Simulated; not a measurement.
# BaGe: single points about a listed cell

Aim: see how energy, forces, stress and gap of BaGe answer to moves of single atoms, swapped elements, distortions that keep the symmetry, other functionals. Nothing is relaxed unless a step says so.

Method: DFT PBEsol, scalar-relativistic, plane waves, PAW.

1 further run of the same task is left out (set aside as unsound or not needed).

**1. The system as given**

The structure is orthorhombic, space group Cmcm (No. 63). Conventional cell: a = 5.057 Å, b = 11.942 Å, c = 4.299 Å, α = 90.00°, β = 90.00°, γ = 90.00°. Ba (site symmetry m2m) is surrounded by 7 Ge at 3.44 to 3.53 Å. Around Ge (site symmetry m2m) lie 2 Ge at 2.64 Å.

Coordinates:

```
Ba Ge
1.0
     2.52850   -5.97100    0.00000
     2.52850    5.97100    0.00000
     0.00000    0.00000    4.29900
Ba Ge
2 2
Direct
  0.86000 0.14000 0.75000
  0.14000 0.86000 0.25000
  0.56400 0.43600 0.75000
  0.43600 0.56400 0.25000
```

The structure comes from the Crystallography Open Database.

**2. Substitution of an element, cell strained: Ge → C, first probe**

Against the listed cell: C takes all sites of Ge, and lengths are scaled by 0.921 as a first guess of the size; strain xx, yy, zz, yz, xz, xy = -2.5, -2.5, -2.5, +0.0, +0.0, +0.0 %.

Input file input.yaml:

```yaml
crystal:
  lattice:
    - [2.2704025247, -5.3615081965, 0.0]
    - [2.2704025247, 5.3615081965, 0.0]
    - [0.0, 0.0, 3.8601781506]
  atoms:
    - { symbol: Ba, position: [0.86, 0.14, 0.75] }
    - { symbol: Ba, position: [0.14, 0.86, 0.25] }
    - { symbol: C, position: [0.564, 0.436, 0.75] }
    - { symbol: C, position: [0.436, 0.564, 0.25] }
basis:
  ecutwfc: 420
kpoints:
  mp_grid: { grid: [4, 4, 6] }
hamiltonian:
  xc: pbesol
scf:
  occupations: { method: gaussian, width: 0.1 }
output:
  forces: true
  stress: true
  eigenvalues: true
```

Output, cut to the lines that bear on the results:

```text
Warning: RAYON_NUM_THREADS=1 ignored (pool sized by the plan → 1); use --threads N
[...]
Pseudopotentials: kind: paw
Pseudopotential: Ba, paw, valence charge 10, recommended cutoff 420 eV (normal), Ba.paw
Pseudopotential: C, paw, valence charge 4, recommended cutoff 420 eV (normal), C.paw
Functional definition: PBEsol
[...]
Crystal: 4 atoms, lattice volume = 93.978 Å³
Basis set: ecut = 420 eV, 1847 PW (Γ), exchange–correlation on 80×80×54 points (8 copies of the dense FFT grid, shifted against one another)
Bands: 18, of which v1, the nominal top of the filled ones, is band 14 counted from 1 (13 counted from 0)
Symmetry: 8 space group operations
Space group: Cmcm (ITA 63), of the structure as read, at distance tolerance 4.5e-5 Å
k-points: 28 of 96
[...]
SCF iter   1: F=—  HF=-12213.794241 eV  |F-HF|=—  |Δ(HF+E_count)|=         —  Δρ=9.70e-3  dr2=1.48e-1  ethr=1.77e-3  ⟨swp⟩=7.5  Hψ=2920  notcnv=0
[...]
SCF iter   7: F=-12213.767511 eV  HF=-12213.767511 eV  |F-HF|=1.60e-9  |Δ(HF+E_count)|=   1.85e-8  Δρ=2.11e-6  dr2=5.91e-9  ethr=3.57e-10  ⟨swp⟩=5.8  Hψ=2414  notcnv=0
[...]
SCF converged after 7 iterations
Free energy (F): -12213.767511 eV
[...]
E sigma→0 (E₀):  -12213.763823 eV
Entropy (-TS):   -0.007376 eV (-1.844 meV/atom)
Fermi energy:    9.466600 eV
[...]
--- Forces (eV/Å), atoms counted from 1 ---
  atom   1  Ba     0.00000000    -0.63024600     0.00000000
  atom   2  Ba     0.00000000     0.63024600     0.00000000
  atom   3  C      0.00000000     1.21907498     0.00000000
  atom   4  C      0.00000000    -1.21907498     0.00000000
[...]
--- Stress (GPa, compression-positive) ---
      -11.342858       0.000000       0.000000
        0.000000      -7.449957       0.000000
        0.000000       0.000000      -8.462015
  P = ⅓ Tr σ = -9.0849 GPa (-90.849 kbar)
--- Band table (eV; the first three rows and the last of 28) ---
  k-point 0: bands = ["-18.6097", "-18.2305", "-4.6473", "-3.7411", "-3.6298", "-3.4074", "-2.9864", "-2.9431", "-0.6336", "2.4169", "7.9318", "8.0456", "8.2701", "8.8101", "10.1309", "10.2157", "11.3744", "11.8730"]
[...]
```

It took 3.2 s on 1 thread of an Arm CPU, shared host; peak memory 0.35 GiB.

**3. One element swapped, cell strained: Ge → C**

Changes to input.yaml since step 2:

```diff
@@ -13,3 +13,3 @@
 kpoints:
-  mp_grid: { grid: [4, 4, 6] }
+  mp_grid: { grid: [10, 10, 12] }
 hamiltonian:
```

Output, cut to the lines that bear on the results:

```text
Warning: RAYON_NUM_THREADS=1 ignored (pool sized by the plan → 1); use --threads N
[...]
[... 4 set-up lines as earlier in the session ...]
[...]
Crystal: 4 atoms, lattice volume = 93.978 Å³
Basis set: ecut = 420 eV, 1847 PW (Γ), exchange–correlation on 80×80×54 points (8 copies of the dense FFT grid, shifted against one another)
Bands: 18, of which v1, the nominal top of the filled ones, is band 14 counted from 1 (13 counted from 0)
[... 2 set-up lines as earlier in the session ...]
k-points: 217 of 1200
[...]
SCF iter   1: F=—  HF=-12213.796649 eV  |F-HF|=—  |Δ(HF+E_count)|=         —  Δρ=9.72e-3  dr2=1.57e-1  ethr=1.77e-3  ⟨swp⟩=7.5  Hψ=22768  notcnv=0
[...]
SCF converged after 7 iterations
Free energy (F): -12213.768293 eV
[...]
E sigma→0 (E₀):  -12213.767218 eV
Entropy (-TS):   -0.002149 eV (-0.537 meV/atom)
Fermi energy:    9.406185 eV
[...]
--- Forces (eV/Å), atoms counted from 1 ---
  atom   1  Ba     0.00000000    -0.63394277     0.00000000
  atom   2  Ba     0.00000000     0.63394277     0.00000000
  atom   3  C      0.00000000     1.14590247     0.00000000
  atom   4  C      0.00000000    -1.14590247     0.00000000
[...]
--- Stress (GPa, compression-positive) ---
      -11.573671       0.000000       0.000000
        0.000000      -7.689450       0.000000
        0.000000       0.000000      -8.838088
  P = ⅓ Tr σ = -9.3671 GPa (-93.671 kbar)
--- Band table (eV; the first three rows and the last of 217) ---
  k-point 0: bands = ["-18.6061", "-18.2269", "-4.6454", "-3.7388", "-3.6231", "-3.4051", "-2.9850", "-2.9362", "-0.6450", "2.4160", "7.9310", "8.0331", "8.2640", "8.8043", "10.1236", "10.2173", "11.3787", "11.8672"]
[...]
```

Wall time 21 s (1 thread of an Arm CPU, shared host); peak memory 0.55 GiB.

**4. Functional and cell changed: PBE**

The change: strain xx, yy, zz, yz, xz, xy = +4.8, +4.8, +4.8, +0.0, +0.0, +0.0 %.

Input file input.yaml:

```yaml
crystal:
  lattice:
    - [2.650550695, -6.25922017, 0.0]
    - [2.650550695, 6.25922017, 0.0]
    - [0.0, 0.0, 4.50651273]
  atoms:
    - { symbol: Ba, position: [0.86, 0.14, 0.75] }
    - { symbol: Ba, position: [0.14, 0.86, 0.25] }
    - { symbol: Ge, position: [0.564, 0.436, 0.75] }
    - { symbol: Ge, position: [0.436, 0.564, 0.25] }
basis:
  ecutwfc: 420
kpoints:
  mp_grid: { grid: [10, 10, 10] }
hamiltonian:
  xc: pbe
scf:
  occupations: { method: gaussian, width: 0.1 }
output:
  forces: true
  stress: true
  eigenvalues: true
```

Output, cut to the lines that bear on the results:

```text
Warning: RAYON_NUM_THREADS=1 ignored (pool sized by the plan → 1); use --threads N
[...]
[... 2 set-up lines as earlier in the session ...]
Pseudopotential: Ge, paw, valence charge 14, recommended cutoff 420 eV (normal), Ge.paw
Functional definition: PBE
[...]
Crystal: 4 atoms, lattice volume = 149.530 Å³
Basis set: ecut = 420 eV, 2959 PW (Γ), exchange–correlation on 96×96×64 points (8 copies of the dense FFT grid, shifted against one another)
Bands: 29, of which v1, the nominal top of the filled ones, is band 24 counted from 1 (23 counted from 0)
[... 1 set-up line as earlier in the session ...]
Space group: Cmcm (ITA 63), of the structure as read, at distance tolerance 5.3e-5 Å
k-points: 186 of 1000
[...]
SCF iter   1: F=—  HF=-20491.344161 eV  |F-HF|=—  |Δ(HF+E_count)|=         —  Δρ=1.51e-3  dr2=9.49e-3  ethr=1.77e-3  ⟨swp⟩=8.9  Hψ=26404  notcnv=0
[...]
SCF iter   8: F=-20491.342078 eV  HF=-20491.342078 eV  |F-HF|=1.06e-8  |Δ(HF+E_count)|=   9.48e-8  Δρ=2.63e-6  dr2=1.69e-8  ethr=2.08e-10  ⟨swp⟩=7.1  Hψ=24721  notcnv=0
[...]
SCF converged after 8 iterations
Free energy (F): -20491.342078 eV
[...]
E sigma→0 (E₀):  -20491.337602 eV
Entropy (-TS):   -0.008952 eV (-2.238 meV/atom)
Fermi energy:    7.622402 eV
[...]
--- Forces (eV/Å), atoms counted from 1 ---
  atom   1  Ba    -0.00000000    -0.29531187    -0.00000000
  atom   2  Ba     0.00000000     0.29531187     0.00000000
  atom   3  Ge     0.00000000     0.06832348     0.00000000
  atom   4  Ge    -0.00000000    -0.06832348    -0.00000000
[...]
--- Stress (GPa, compression-positive) ---
       -3.353029      -0.000000       0.000000
       -0.000000      -2.681080       0.000000
        0.000000       0.000000      -2.997467
  P = ⅓ Tr σ = -3.0105 GPa (-30.105 kbar)
--- Band table (eV; the first three rows and the last of 186) ---
[...]
```

Wall time 48 s (1 thread of an Arm CPU, shared host); peak memory 0.8 GiB.

**5. One atom moved**

The change: atom 1 (Ba) moved by 0.04 Å.

Input file input.yaml:

```yaml
crystal:
  lattice:
    - [2.5285, -5.971, 0.0]
    - [2.5285, 5.971, 0.0]
    - [0.0, 0.0, 4.299]
  atoms:
    - { symbol: Ba, position: [0.856231787, 0.143768213, 0.75] }
    - { symbol: Ba, position: [0.14, 0.86, 0.25] }
    - { symbol: Ge, position: [0.564, 0.436, 0.75] }
    - { symbol: Ge, position: [0.436, 0.564, 0.25] }
basis:
  ecutwfc: 420
kpoints:
  mp_grid: { grid: [8, 8, 8] }
hamiltonian:
  xc: pbesol
scf:
  occupations: { method: gaussian, width: 0.1 }
output:
  forces: true
  stress: true
  eigenvalues: true
```

Output, cut to the lines that bear on the results:

```text
Warning: RAYON_NUM_THREADS=1 ignored (pool sized by the plan → 1); use --threads N
[...]
[... 4 set-up lines as earlier in the session ...]
[...]
Crystal: 4 atoms, lattice volume = 129.810 Å³
Basis set: ecut = 420 eV, 2521 PW (Γ), exchange–correlation on 90×90×60 points (8 copies of the dense FFT grid, shifted against one another)
Bands: 29, of which v1, the nominal top of the filled ones, is band 24 counted from 1 (23 counted from 0)
Symmetry: 4 space group operations
Space group: Amm2 (ITA 38), of the structure as read, at distance tolerance 5.1e-5 Å
k-points: 105 of 512 (time reversal used)
[...]
SCF iter   1: F=—  HF=-20234.823398 eV  |F-HF|=—  |Δ(HF+E_count)|=         —  Δρ=2.20e-3  dr2=1.39e-2  ethr=1.77e-3  ⟨swp⟩=7.6  Hψ=14537  notcnv=0
[...]
SCF iter   8: F=-20234.819529 eV  HF=-20234.819529 eV  |F-HF|=6.56e-8  |Δ(HF+E_count)|=   1.57e-7  Δρ=4.48e-6  dr2=5.12e-8  ethr=2.08e-10  ⟨swp⟩=7.8  Hψ=14776  notcnv=0
[...]
SCF converged after 8 iterations
Free energy (F): -20234.819529 eV
[...]
E sigma→0 (E₀):  -20234.816110 eV
Entropy (-TS):   -0.006838 eV (-1.710 meV/atom)
Fermi energy:    8.884644 eV
[...]
--- Forces (eV/Å), atoms counted from 1 ---
  atom   1  Ba     0.00000000    -0.28361195    -0.00000000
  atom   2  Ba     0.00000000     0.20394493     0.00000000
  atom   3  Ge     0.00000000     0.03613434     0.00000000
  atom   4  Ge     0.00000000     0.04350307    -0.00000000
[...]
--- Stress (GPa, compression-positive) ---
       -1.352052       0.000000       0.000000
        0.000000      -0.741749       0.000000
        0.000000       0.000000      -1.380739
  P = ⅓ Tr σ = -1.1582 GPa (-11.582 kbar)
--- Band table (eV; the first three rows and the last of 105) ---
[...]
```

Run time: 37 s. Hardware: 1 thread of an Arm CPU, shared host; peak memory 0.56 GiB.

Sizes of the forces (eV/Å): Ba1 0.28, Ba2 0.20, Ge3 0.04, Ge4 0.04.

**6. A change within the space group**

What differs from the listed cell: strain xx, yy, zz, yz, xz, xy = +0.9, -2.1, -9.6, +0.0, +0.0, +0.0 %; atoms moved by 0.25 Å root mean square, at most 0.33 Å.

Input file input.yaml:

```yaml
crystal:
  lattice:
    - [2.55064966, -5.84363857, 0.0]
    - [2.55064966, 5.84363857, 0.0]
    - [0.0, 0.0, 3.88504929]
  atoms:
    - { symbol: Ba, position: [0.8707374389, 0.1292625611, 0.75] }
    - { symbol: Ba, position: [0.1292625611, 0.8707374389, 0.25] }
    - { symbol: Ge, position: [0.5364098678, 0.4635901322, 0.75] }
    - { symbol: Ge, position: [0.4635901322, 0.5364098678, 0.25] }
basis:
  ecutwfc: 420
kpoints:
  mp_grid: { grid: [10, 10, 10] }
hamiltonian:
  xc: pbesol
scf:
  occupations: { method: gaussian, width: 0.1 }
output:
  forces: true
  stress: true
  eigenvalues: true
  populations: true
```

Output, cut to the lines that bear on the results:

```text
Warning: RAYON_NUM_THREADS=1 ignored (pool sized by the plan → 1); use --threads N
[...]
[... 4 set-up lines as earlier in the session ...]
[...]
Crystal: 4 atoms, lattice volume = 115.814 Å³
Basis set: ecut = 420 eV, 2295 PW (Γ), exchange–correlation on 90×90×54 points (8 copies of the dense FFT grid, shifted against one another)
Bands: 29, of which v1, the nominal top of the filled ones, is band 24 counted from 1 (23 counted from 0)
[... 1 set-up line as earlier in the session ...]
Space group: Cmcm (ITA 63), of the structure as read, at distance tolerance 4.9e-5 Å
k-points: 186 of 1000
[...]
SCF iter   1: F=—  HF=-20232.520194 eV  |F-HF|=—  |Δ(HF+E_count)|=         —  Δρ=3.22e-3  dr2=1.38e-2  ethr=1.77e-3  ⟨swp⟩=7.2  Hψ=28412  notcnv=0
[...]
SCF converged after 8 iterations
Free energy (F): -20232.520515 eV
[...]
E sigma→0 (E₀):  -20232.517782 eV
Entropy (-TS):   -0.005466 eV (-1.366 meV/atom)
Fermi energy:    10.354363 eV
[...]
--- Forces (eV/Å), atoms counted from 1 ---
  atom   1  Ba     0.00000000     0.89418481    -0.00000000
  atom   2  Ba    -0.00000000    -0.89418481     0.00000000
  atom   3  Ge     0.00000000    -5.31334045     0.00000000
  atom   4  Ge    -0.00000000     5.31334045    -0.00000000
[...]
--- Stress (GPa, compression-positive) ---
        2.070549      -0.000000      -0.000000
       -0.000000       8.839942       0.000000
       -0.000000       0.000000      23.933726
  P = ⅓ Tr σ = 11.6147 GPa (116.147 kbar)
--- Band table (eV; the first three rows and the last of 186) ---
[...]
--- Löwdin populations: 4 sites ---
  site symbol       q [e]
     0     Ba      8.4276
     1     Ba      8.4276
     2     Ge     14.9877
     3     Ge     14.9877
  spilling = 0.024362 (of n_electrons = 48.000000)
```

Wall time 44 s (1 thread of an Arm CPU, shared host); peak memory 0.67 GiB.

Site by site:

```csv
atom,Löwdin electrons
Ba1,8.43
Ba2,8.43
Ge3,14.99
Ge4,14.99
```

The Löwdin counts miss 1.17 of the 48 electrons, which the atomic orbitals do not span, so they are no charges.

**7. All points side by side**

| step | case | energy (meV/atom) | pressure (GPa) | largest force (eV/Å) | gap on the mesh (eV) |
| --- | --- | --- | --- | --- | --- |
| 3 | one element swapped, cell strained: Ge → C | n/a | -9.4 | 1.15 | 0.00 |
| 4 | functional and cell changed: PBE | n/a | -3.0 | 0.30 | 0.00 |
| 5 | one atom moved | +0.0 | -1.2 | 0.28 | 0.00 |
| 6 | a change within the space group | +574.6* | 11.6 | 5.31 | 0.00 |

Energies are counted from step 5, with the smearing taken to zero; a star marks another k mesh, which can shift energies by itself, so starred rows don't rank against the others. Other atoms or functionals have another zero of energy (n/a). A gap of 0.00 means none on the mesh at this level.

Among the distorted cells of the listed formula and level the largest force, 5.31 eV/Å, comes in step 6, shared by 2 atoms. The distorted cells of the listed formula and level show no gap on the mesh.
